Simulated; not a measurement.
# Ba3SbS2: a trial structure relaxed

Where does this trial cell of Ba3SbS2 go when cell and atoms are let free?

Computed with an electronic-structure code (DFT PBE, scalar-relativistic, plane waves, PAW, unless a step's input says otherwise).

## Step 1: Starting point

Symmetry: P4/mmm, No. 123, tetragonal system. The conventional cell has a = 3.978 Å, b = 3.978 Å, c = 14.803 Å, α = 90.00°, β = 90.00°, γ = 90.00°. Ba (site symmetry 4mm) is surrounded by 8 Ba at 3.72 to 3.98 Å and 4 S at 4.12 Å. Around Ba (site symmetry 4/mmm) lie 12 Ba at 3.72 to 3.98 Å. Sb (site symmetry 4/mmm) is surrounded by 8 S at 3.42 Å. 

As a file:

```xyz
6
Lattice="3.9781 0.0000 0.0000 0.0000 3.9781 0.0000 0.0000 0.0000 14.8032" Properties=species:S:1:pos:R:3 pbc="T T T"
Ba    0.0000    0.0000    9.8407
Ba    0.0000    0.0000    4.9625
Ba    1.9890    1.9890    7.4016
Sb    0.0000    0.0000    0.0000
S     1.9890    1.9890   12.8512
S     1.9890    1.9890    1.9519
```

The cell is invented: species swapped into a database cell of Er2Mg3Ru (P4/mmm, No. 123), with S on the Er sites, Ba on the Mg sites and Sb on the Ru sites. Its size is a rough estimate.

## Step 2: A first look at the guess

Contents of input.yaml:

```yaml
crystal:
  lattice:
    - [3.97806482, 0.0, 0.0]
    - [0.0, 3.97806482, 0.0]
    - [0.0, 0.0, 14.80317312]
  atoms:
    - { symbol: Ba, position: [0.0, 0.0, 0.66476798] }
    - { symbol: Ba, position: [0.0, 0.0, 0.33523202] }
    - { symbol: Ba, position: [0.5, 0.5, 0.5] }
    - { symbol: Sb, position: [0.0, 0.0, 0.0] }
    - { symbol: S, position: [0.5, 0.5, 0.868141] }
    - { symbol: S, position: [0.5, 0.5, 0.131859] }
basis:
  ecutwfc: 420
kpoints:
  mp_grid: { grid: [4, 4, 2] }
hamiltonian:
  xc: pbe
scf:
  occupations: { method: gaussian, width: 0.1 }
  lower_state_search: "off"
output:
  forces: true
  stress: true
  eigenvalues: true
```

Command:

```console
dft run input.yaml --threads 1 --pin off --max-ram 2560MiB --backend cpu --events-out ev --progress --plain --runs-dir out
```

The log of the run, shortened:

```text
Warning: RAYON_NUM_THREADS=1 ignored (pool sized by the plan → 1); use --threads N
[...]
Pseudopotentials: kind: paw
Pseudopotential: Ba, paw, valence charge 10, recommended cutoff 420 eV (normal), Ba.paw
Pseudopotential: Sb, paw, valence charge 15, recommended cutoff 420 eV (normal), Sb.paw
Pseudopotential: S, paw, valence charge 6, recommended cutoff 420 eV (normal), S.paw
Functional definition: PBE
[...]
Crystal: 6 atoms, lattice volume = 234.260 Å³
Basis set: ecut = 420 eV, 4577 PW (Γ), exchange–correlation on 54×54×200 points (8 copies of the dense FFT grid, shifted against one another)
Bands: 35, of which v1, the nominal top of the filled ones, is band 29 counted from 1 (28 counted from 0)
Symmetry: 16 space group operations
Space group: P4/mmm (ITA 123), of the structure as read, at distance tolerance 6.2e-5 Å
k-points: 12 of 32
[...]
SCF iter   1: F=—  HF=-26135.294885 eV  |F-HF|=—  |Δ(HF+E_count)|=         —  Δρ=1.07e-2  dr2=9.03e0  ethr=1.77e-3  ⟨swp⟩=12.1  Hψ=2348  notcnv=0
[...]
SCF iter  11: F=-26135.053933 eV  HF=-26135.053933 eV  |F-HF|=2.37e-9  |Δ(HF+E_count)|=   3.35e-8  Δρ=9.42e-7  dr2=3.93e-9  ethr=1.16e-10  ⟨swp⟩=2.5  Hψ=1443  notcnv=0
[...]
SCF converged after 11 iterations
Free energy (F): -26135.053933 eV
[...]
E sigma→0 (E₀):  -26135.039099 eV
Entropy (-TS):   -0.029669 eV (-4.945 meV/atom)
Fermi energy:    6.582255 eV
[...]
--- Forces (eV/Å), atoms counted from 1 ---
  atom   1  Ba     0.00000000     0.00000000     2.25763177
  atom   2  Ba    -0.00000000     0.00000000    -2.25763177
  atom   3  Ba     0.00000000    -0.00000000     0.00000000
  atom   4  Sb     0.00000000     0.00000000     0.00000000
  atom   5  S     -0.00000000     0.00000000     0.68140701
  atom   6  S      0.00000000     0.00000000    -0.68140701
[...]
--- Stress (GPa, compression-positive) ---
       -1.472974       0.000000      -0.000000
        0.000000      -1.472974      -0.000000
       -0.000000      -0.000000      -4.502426
  P = ⅓ Tr σ = -2.4828 GPa (-24.828 kbar)
--- Band table (eV; the first three rows and the last of 12) ---
[...]
```

It took 6.9 s on 1 thread of Arm Neoverse V2, shared host; peak memory 0.43 GiB.

Read-out: pressure -2.5 GPa, largest force 2.26 eV/Å, gap on this mesh none (metal). A guess like this is first relaxed loosely on the coarse mesh.

## Step 3: Coarse relaxation

Edit input.yaml of step 2 so:

```diff
@@ -25 +25,6 @@
   eigenvalues: true
+relax:
+  adjacent_minimum: "off"
+  f_tol: 0.04
+  max_steps: 70
+  cell: { stress_tol: 0.4 }
```

Command:

```console
dft run input.yaml --threads 1 --pin off --max-ram 2560MiB --backend cpu --events-out ev --progress --plain --runs-dir out
```

The log of the run:

```text
Warning: RAYON_NUM_THREADS=1 ignored (pool sized by the plan → 1); use --threads N
Engine: dft, aarch64-unknown-linux-gnu
Pseudopotentials: kind: paw
Pseudopotential: Ba, paw, valence charge 10, recommended cutoff 420 eV (normal), Ba.paw
Pseudopotential: Sb, paw, valence charge 15, recommended cutoff 420 eV (normal), Sb.paw
Pseudopotential: S, paw, valence charge 6, recommended cutoff 420 eV (normal), S.paw
Functional definition: PBE
  parameter kappa = 0.804
  parameter beta = 0.06672455060314922
  exchange = pbe_x(kappa = kappa, mu = beta*pi^2/3)
  correlation = pbe_c(beta = beta)
Crystal: 6 atoms, lattice volume = 234.260 Å³
Basis set: ecut = 420 eV, 4577 PW (Γ), exchange–correlation on 54×54×200 points (8 copies of the dense FFT grid, shifted against one another)
Bands: 35, of which v1, the nominal top of the filled ones, is band 29 counted from 1 (28 counted from 0)
Symmetry: 16 space group operations
Space group: P4/mmm (ITA 123), of the structure as read, at distance tolerance 6.2e-5 Å
k-points: 12 of 32
Non-local potential: Ba, projectors of the file, l = 0: 3, l = 1: 2, l = 2: 2, l = 3: 2
Non-local potential: Sb, projectors of the file, l = 0: 2, l = 1: 2, l = 2: 2, l = 3: 2
Non-local potential: S, projectors of the file, l = 0: 2, l = 1: 2, l = 2: 2
PAW form: soft (Blöchl's): semilocal exchange-correlation on the pseudo side does not see the compensation charge
PAW one-centre angular grid: Ba, 194 points (default); XC on 64 Gauss nodes
PAW one-centre angular grid: Sb, 590 points (default); XC on 64 Gauss nodes
PAW one-centre angular grid: S, 110 points (default); XC on 64 Gauss nodes
Initial density: superposition of atomic densities (neutral atoms: chi_scale 0, normalization atom), corrected by the library's trained network
Initial wavefunctions: pseudopotential atomic-orbital guess
Functional: x = pbe(κ = 0.804, μ = 0.2195149727645171), c = pbe(β = 0.06672455060314922)
SCF iter   1: F=—  HF=-26135.294884 eV  |F-HF|=—  |Δ(HF+E_count)|=         —  Δρ=1.07e-2  dr2=9.03e0  ethr=1.77e-3  ⟨swp⟩=12.1  Hψ=2348  notcnv=0
preconditioner: auto → Kerker (q_TF=auto, 2.156 Å⁻¹)  [metal: Δε(μ)=0.060 eV  Ē_g=9.052 eV  σ=0.100 eV  W_gap=0.32  n_scr=38 (ndim 8)  ℏωp=15.5 eV  f_vac=0.000  D(μ)=6.07/eV (n_scr^D=38)]
SCF iter   2: F=—  HF=-26135.100250 eV  |F-HF|=—  |Δ(HF+E_count)|=   1.95e-1  Δρ=3.75e-3  dr2=8.54e-1  ethr=1.77e-3  ⟨swp⟩=1.3  Hψ=520  notcnv=0
SCF iter   3: F=—  HF=-26135.069528 eV  |F-HF|=—  |Δ(HF+E_count)|=   3.07e-2  Δρ=1.90e-3  dr2=1.82e-1  ethr=1.50e-3  ⟨swp⟩=1.0  Hψ=416  notcnv=0
SCF iter   4: F=—  HF=-26135.055936 eV  |F-HF|=—  |Δ(HF+E_count)|=   1.36e-2  Δρ=6.60e-4  dr2=2.62e-2  ethr=3.20e-4  ⟨swp⟩=1.3  Hψ=463  notcnv=0  defer=2
SCF iter   5: F=—  HF=-26135.054422 eV  |F-HF|=—  |Δ(HF+E_count)|=   1.51e-3  Δρ=3.53e-4  dr2=6.42e-3  ethr=4.60e-5  ⟨swp⟩=1.1  Hψ=508  notcnv=0  defer=4
SCF iter   6: F=—  HF=-26135.054137 eV  |F-HF|=—  |Δ(HF+E_count)|=   2.85e-4  Δρ=1.82e-4  dr2=1.73e-3  ethr=1.13e-5  ⟨swp⟩=1.1  Hψ=413  notcnv=0  defer=4
SCF iter   7: F=—  HF=-26135.054069 eV  |F-HF|=—  |Δ(HF+E_count)|=   6.87e-5  Δρ=9.41e-5  dr2=5.69e-4  ethr=3.04e-6  ⟨swp⟩=1.1  Hψ=413  notcnv=0  defer=4
SCF iter   8: F=—  HF=-26135.054039 eV  |F-HF|=—  |Δ(HF+E_count)|=   2.95e-5  Δρ=5.15e-5  dr2=1.89e-4  ethr=9.98e-7  ⟨swp⟩=1.1  Hψ=413  notcnv=0  defer=4
SCF iter   9: F=—  HF=-26135.054022 eV  |F-HF|=—  |Δ(HF+E_count)|=   1.67e-5  Δρ=1.38e-5  dr2=1.11e-5  ethr=3.32e-7  ⟨swp⟩=1.7  Hψ=428  notcnv=0  defer=4
SCF iter  10: F=—  HF=-26135.053933 eV  |F-HF|=—  |Δ(HF+E_count)|=   8.95e-5  Δρ=3.38e-6  dr2=6.63e-8  ethr=1.75e-10  ⟨swp⟩=8.8  Hψ=2208  notcnv=0
SCF iter  11: F=-26135.053933 eV  HF=-26135.053933 eV  |F-HF|=2.37e-9  |Δ(HF+E_count)|=   3.34e-8  Δρ=9.42e-7  dr2=3.93e-9  ethr=1.16e-10  ⟨swp⟩=2.5  Hψ=1443  notcnv=0
SCF 1 converged in 11 iterations: F = -26135.053933 eV  dr2 = 3.93e-9
relax step   1: F+E_penalty+E_count = -26135.05393286 eV  Δ(F+E_penalty+E_count) = +0.000e0 eV  max|allowed force component| = 2.258e0 eV/Å  Δτ_max = 0.0000 Å  P = -2.483 GPa  Ω = 234.260 Å³  (11 SCF iters, dr2 threshold 1.00e-7 eV, accepted)
[... from here on, the SCF cycles and remarks between the steps are left out ...]
relax step   2: F+E_penalty+E_count = -26136.05842180 eV  Δ(F+E_penalty+E_count) = -1.004e0 eV  max|allowed force component| = 1.962e0 eV/Å  Δτ_max = 0.1960 Å  P = -2.763 GPa  Ω = 229.142 Å³  energy of the carried Pulay correction = +1.631e-4 eV  (8 SCF iters, dr2 threshold 6.00e-7 eV, accepted)
relax step   3: F+E_penalty+E_count = -26136.95317333 eV  Δ(F+E_penalty+E_count) = -8.948e-1 eV  max|allowed force component| = 1.793e0 eV/Å  Δτ_max = 0.1964 Å  P = -2.635 GPa  Ω = 220.909 Å³  energy of the carried Pulay correction = +4.332e-4 eV  (8 SCF iters, dr2 threshold 6.00e-7 eV, accepted)
relax step   4: F+E_penalty+E_count = -26137.75127829 eV  Δ(F+E_penalty+E_count) = -7.981e-1 eV  max|allowed force component| = 1.712e0 eV/Å  Δτ_max = 0.1967 Å  P = -2.267 GPa  Ω = 212.887 Å³  energy of the carried Pulay correction = +7.060e-4 eV  (9 SCF iters, dr2 threshold 6.00e-7 eV, accepted)
relax step   5: F+E_penalty+E_count = -26138.50439575 eV  Δ(F+E_penalty+E_count) = -7.531e-1 eV  max|allowed force component| = 1.695e0 eV/Å  Δτ_max = 0.1955 Å  P = -1.643 GPa  Ω = 206.153 Å³  energy of the carried Pulay correction = +9.427e-4 eV  (8 SCF iters, dr2 threshold 6.00e-7 eV, accepted)
relax step   6: F+E_penalty+E_count = -26139.21088242 eV  Δ(F+E_penalty+E_count) = -7.065e-1 eV  max|allowed force component| = 1.514e0 eV/Å  Δτ_max = 0.1919 Å  P = -0.400 GPa  Ω = 201.119 Å³  energy of the carried Pulay correction = +1.124e-3 eV  (9 SCF iters, dr2 threshold 6.00e-7 eV, accepted)
relax step   7: F+E_penalty+E_count = -26139.82449935 eV  Δ(F+E_penalty+E_count) = -6.136e-1 eV  max|allowed force component| = 1.107e0 eV/Å  Δτ_max = 0.1950 Å  P = +0.971 GPa  Ω = 199.467 Å³  energy of the carried Pulay correction = +1.185e-3 eV  (9 SCF iters, dr2 threshold 6.00e-7 eV, accepted)
relax step   8: F+E_penalty+E_count = -26140.18029059 eV  Δ(F+E_penalty+E_count) = -3.558e-1 eV  max|allowed force component| = 2.092e-1 eV/Å  Δτ_max = 0.1952 Å  P = +2.719 GPa  Ω = 202.537 Å³  energy of the carried Pulay correction = +1.073e-3 eV  (9 SCF iters, dr2 threshold 6.00e-7 eV, accepted)
relax step   9: F+E_penalty+E_count = -26140.40995185 eV  Δ(F+E_penalty+E_count) = -2.297e-1 eV  max|allowed force component| = 2.592e-1 eV/Å  Δτ_max = 0.1373 Å  P = +2.569 GPa  Ω = 215.906 Å³  energy of the carried Pulay correction = +6.022e-4 eV  (11 SCF iters, dr2 threshold 6.00e-7 eV, accepted)
relax step  10: F+E_penalty+E_count = -26140.71763422 eV  Δ(F+E_penalty+E_count) = -3.077e-1 eV  max|allowed force component| = 2.366e-1 eV/Å  Δτ_max = 0.1947 Å  P = +1.014 GPa  Ω = 244.627 Å³  energy of the carried Pulay correction = -3.197e-4 eV  (15 SCF iters, dr2 threshold 6.00e-7 eV, accepted)
relax step  11: F+E_penalty+E_count = -26140.92449019 eV  Δ(F+E_penalty+E_count) = -2.069e-1 eV  max|allowed force component| = 4.243e-1 eV/Å  Δτ_max = 0.1951 Å  P = +0.498 GPa  Ω = 260.263 Å³  energy of the carried Pulay correction = -7.767e-4 eV  (13 SCF iters, dr2 threshold 6.00e-7 eV, accepted)
relax step  12: F+E_penalty+E_count = -26141.16438287 eV  Δ(F+E_penalty+E_count) = -2.399e-1 eV  max|allowed force component| = 5.895e-1 eV/Å  Δτ_max = 0.1966 Å  P = +0.239 GPa  Ω = 272.514 Å³  energy of the carried Pulay correction = -1.115e-3 eV  (12 SCF iters, dr2 threshold 6.00e-7 eV, accepted)
relax step  13: F+E_penalty+E_count = -26141.44617110 eV  Δ(F+E_penalty+E_count) = -2.818e-1 eV  max|allowed force component| = 7.613e-1 eV/Å  Δτ_max = 0.1949 Å  P = -0.033 GPa  Ω = 281.591 Å³  energy of the carried Pulay correction = -1.356e-3 eV  (11 SCF iters, dr2 threshold 6.00e-7 eV, accepted)
relax step  14: F+E_penalty+E_count = -26141.78680392 eV  Δ(F+E_penalty+E_count) = -3.406e-1 eV  max|allowed force component| = 9.382e-1 eV/Å  Δτ_max = 0.1949 Å  P = -0.324 GPa  Ω = 286.924 Å³  energy of the carried Pulay correction = -1.493e-3 eV  (11 SCF iters, dr2 threshold 6.00e-7 eV, accepted)
relax step  15: F+E_penalty+E_count = -26142.19078432 eV  Δ(F+E_penalty+E_count) = -4.040e-1 eV  max|allowed force component| = 1.082e0 eV/Å  Δτ_max = 0.1949 Å  P = -0.655 GPa  Ω = 289.325 Å³  energy of the carried Pulay correction = -1.554e-3 eV  (10 SCF iters, dr2 threshold 6.00e-7 eV, accepted)
relax step  16: F+E_penalty+E_count = -26142.64327769 eV  Δ(F+E_penalty+E_count) = -4.525e-1 eV  max|allowed force component| = 1.160e0 eV/Å  Δτ_max = 0.1949 Å  P = -1.009 GPa  Ω = 289.820 Å³  energy of the carried Pulay correction = -1.567e-3 eV  (9 SCF iters, dr2 threshold 6.00e-7 eV, accepted)
relax step  17: F+E_penalty+E_count = -26143.12268591 eV  Δ(F+E_penalty+E_count) = -4.794e-1 eV  max|allowed force component| = 1.149e0 eV/Å  Δτ_max = 0.1949 Å  P = -1.304 GPa  Ω = 288.375 Å³  energy of the carried Pulay correction = -1.530e-3 eV  (9 SCF iters, dr2 threshold 6.00e-7 eV, accepted)
relax step  18: F+E_penalty+E_count = -26143.62411918 eV  Δ(F+E_penalty+E_count) = -5.014e-1 eV  max|allowed force component| = 1.036e0 eV/Å  Δτ_max = 0.1936 Å  P = -1.154 GPa  Ω = 280.916 Å³  energy of the carried Pulay correction = -1.338e-3 eV  (8 SCF iters, dr2 threshold 6.00e-7 eV, accepted)
relax step  19: F+E_penalty+E_count = -26144.01342053 eV  Δ(F+E_penalty+E_count) = -3.893e-1 eV  max|allowed force component| = 6.457e-1 eV/Å  Δτ_max = 0.1950 Å  P = -0.761 GPa  Ω = 273.618 Å³  energy of the carried Pulay correction = -1.145e-3 eV  (10 SCF iters, dr2 threshold 6.00e-7 eV, accepted)
relax step  20: F+E_penalty+E_count = -26144.20984482 eV  Δ(F+E_penalty+E_count) = -1.964e-1 eV  max|allowed force component| = 1.017e-1 eV/Å  Δτ_max = 0.2000 Å  P = -0.212 GPa  Ω = 265.156 Å³  energy of the carried Pulay correction = -9.138e-4 eV  (10 SCF iters, dr2 threshold 6.00e-7 eV, accepted)
relax step  21: F+E_penalty+E_count = -26143.88754507 eV  Δ(F+E_penalty+E_count) = +3.223e-1 eV  max|allowed force component| = 5.885e-1 eV/Å  Δτ_max = 0.0557 Å  P = +3.493 GPa  Ω = 234.704 Å³  energy of the carried Pulay correction = -1.396e-5 eV  (10 SCF iters, dr2 threshold 6.00e-7 eV, rejected (line search))
relax step  22: F+E_penalty+E_count = -26144.21132791 eV  Δ(F+E_penalty+E_count) = -1.483e-3 eV  max|allowed force component| = 1.416e-1 eV/Å  Δτ_max = 0.0714 Å  P = +0.005 GPa  Ω = 261.733 Å³  energy of the carried Pulay correction = -8.182e-4 eV  (14 SCF iters, accepted)
relax step  23: F+E_penalty+E_count = -26144.21669553 eV  Δ(F+E_penalty+E_count) = -5.368e-3 eV  max|allowed force component| = 7.956e-3 eV/Å  Δτ_max = 0.0342 Å  P = -0.006 GPa  Ω = 262.450 Å³  energy of the carried Pulay correction = -8.383e-4 eV  (7 SCF iters, dr2 threshold 6.00e-7 eV, accepted)
relax step  24: F+E_penalty+E_count = -26144.21760068 eV  Δ(F+E_penalty+E_count) = -9.051e-4 eV  max|allowed force component| = 8.043e-3 eV/Å  Δτ_max = 0.0000 Å  P = -0.003 GPa  Ω = 262.450 Å³  stress off target by 3.88e-3 GPa  SCF on the basis re-selected at this cell (its energy is not comparable with the rows above)  (5 SCF iters)
basis re-selected at this cell: Δ(F+E_penalty+E_count) = -9.051e-4 eV, ΔP = +0.002 GPa vs the last step (what re-selecting the basis moved, of the pressure what is left beyond the Pulay correction that the steps carried, after the strain that the cell walked since its last selection, with what the two solves' SCF thresholds leave and, on support functions, any second-order correction that the steps lacked; it is no measure of the basis error at this ecutwfc). The dense FFT grid was sized anew with the basis: this SCF ran on 30×30×100 points, the steps before it on 27×27×100, so part of this shift can come from that change (see relax.cell in the input reference). This SCF's stress stands 3.88e-3 GPa from its target on what of the cell is left free (relax.cell.stress_tol is 4.00e-1 GPa) and its largest allowed force component is 8.04e-3 eV/Å (relax.f_tol is 4.00e-2 eV/Å): within both
SCF converged after 5 iterations
Free energy (F): -26144.217601 eV
Harris-Foulkes:  -26144.217601 eV  (|F-HF|=1.66e-9)
Internal energy: -26144.192036 eV  (E = F + TS)
E sigma→0 (E₀):  -26144.204818 eV
Entropy (-TS):   -0.025565 eV (-4.261 meV/atom)
Fermi energy:    5.431689 eV
--- Per-component energies (eV) ---
  E_band       = -469.656843
  E_kinetic    = 924.977397
  E_local      = -3590.551252  (includes V_loc(G=0)·N_el)
  E_nonlocal   = 589.272511
  E_hartree    = 1447.426903
  E_xc         = -836.606311
  E_vxc        = -677.347815  (∫ρ·V_xc dr)
  E_paw        = -21452.980123  (= ΣΔE_a)
  E_vpaw       = -610.860284  (= ΣTr[D̂ρ^β])
  E_aug_tail   = -0.000003  (compensation charges beyond the density's cutoff)
  E_ewald      = -3225.731157
  E_smearing   = -0.025565  (= −TS)
  E_closure    = -0.000000  (closes the sum)
  Σ components = -26144.217601   (vs F -26144.217601, Δ=0.00e0)
--- Forces (eV/Å), atoms counted from 1 ---
  atom   1  Ba    -0.00000000     0.00000000    -0.00353241
  atom   2  Ba     0.00000000    -0.00000000     0.00353241
  atom   3  Ba     0.00000000    -0.00000000     0.00000000
  atom   4  Sb     0.00000000     0.00000000     0.00000000
  atom   5  S      0.00000000    -0.00000000     0.00804327
  atom   6  S     -0.00000000     0.00000000    -0.00804327
  max |Σ_I F_I| component: 2.42e-30 eV/Å
--- Stress (GPa, compression-positive) ---
       -0.003881       0.000000      -0.000000
        0.000000      -0.003881      -0.000000
       -0.000000      -0.000000      -0.002309
  P = ⅓ Tr σ = -0.0034 GPa (-0.034 kbar)
--- Band table (eV; the first three rows and the last of 12) ---
  k-point 0: bands = ["-23.2274", "-22.7471", "-22.7439", "-22.5671", "-22.5671", "-22.5202", "-22.1962", "-22.1916", "-8.6782", "-8.3514", "-8.3514", "-7.7024", "-7.5467", "-7.2758", "-7.2758", "-7.2756", "-7.2756", "-6.1742", "-5.8199", "-2.6322", "2.3296", "3.1752", "3.7229", "3.7229", "3.8230", "3.8230", "4.1353", "4.3081", "5.9192", "6.7188", "6.8134", "6.8134", "6.8583", "7.9273", "8.0954"]
[... 3 lines left out ...]
--- Relaxed structure (23 steps of the walk, 22 accepted, 1 SCFs on fresh bases) ---
  F+E_penalty+E_count = -26144.21760068 eV   max|allowed force component| = 8.043e-3 eV/Å   (the final SCF, on the basis selected at the relaxed cell)
  cell:  # Å, volume = 262.4502 Å³
    - [4.206799210354258, 2.0798036125678373e-33, 6.578992512359499e-33]
    - [-1.866191663564605e-33, 4.206799210354257, -3.262437039322098e-34]
    - [2.511765725884172e-32, -9.827764216475648e-34, 14.830073437405005]
  atoms:
    - { symbol: Ba, position: [-4.5621293733300006e-33, 6.0790998996383e-35, 0.7669663631888675] }
    - { symbol: Ba, position: [-4.519388186505221e-33, 1.5232322549004575e-34, 0.23303363681113284] }
    - { symbol: Ba, position: [0.5, 0.5, 0.5] }
    - { symbol: Sb, position: [-8.512995097857776e-33, -1.0222713992414858e-34, -2.602050153402835e-35] }
    - { symbol: S, position: [0.5, 0.5, 0.6996058505027154] }
    - { symbol: S, position: [0.5, 0.5, 0.300394149497285] }
```

Wall time 2.9 min (1 thread of Arm Neoverse V2, shared host); peak memory 0.47 GiB.

Step by step:

```csv
step,energy from step 1 (eV/cell),largest force component (eV/Å),pressure (GPa),volume (Å³)
1,0.0000,2.2576,-2.48,234.26
2,-1.0045,1.9622,-2.76,229.14
3,-1.8992,1.7933,-2.64,220.91
4,-2.6973,1.7119,-2.27,212.89
5,-3.4505,1.6947,-1.64,206.15
6,-4.1569,1.5142,-0.40,201.12
7,-4.7706,1.1067,0.97,199.47
8,-5.1264,0.2092,2.72,202.54
9,-5.3560,0.2592,2.57,215.91
10,-5.6637,0.2366,1.01,244.63
11,-5.8706,0.4243,0.50,260.26
12,-6.1105,0.5895,0.24,272.51
13,-6.3922,0.7613,-0.03,281.59
14,-6.7329,0.9382,-0.32,286.92
15,-7.1369,1.0822,-0.65,289.33
16,-7.5893,1.1599,-1.01,289.82
17,-8.0688,1.1492,-1.30,288.38
18,-8.5702,1.0361,-1.15,280.92
19,-8.9595,0.6457,-0.76,273.62
20,-9.1559,0.1017,-0.21,265.16
21,-8.8336,0.5885,3.49,234.70
22,-9.1574,0.1416,0.00,261.73
23,-9.1628,0.0080,-0.01,262.45
24,-9.1637,0.0080,0.00,262.45
```

Step 1 is the start. Step 24 repeats the geometry before it on a plane-wave basis chosen anew for that cell, so its energy need not be comparable with the rows above. Step 21 was tried and not accepted.

|  | before | after | change |
| --- | --- | --- | --- |
| a (Å) | 3.978 | 4.207 | +5.7 % |
| b (Å) | 3.978 | 4.207 | +5.7 % |
| c (Å) | 14.803 | 14.830 | +0.2 % |
| volume (Å³/atom) | 39.04 | 43.74 | +12.0 % |
| shortest distance (Å) | 3.424 | 2.960 | -13.5 % |
| space group (0.01 Å) | P4/mmm | P4/mmm | same |

Forces and stress were held to the start's 16 operations: a distortion of lower symmetry was not tested.

(Continued in part 2 of 2.)
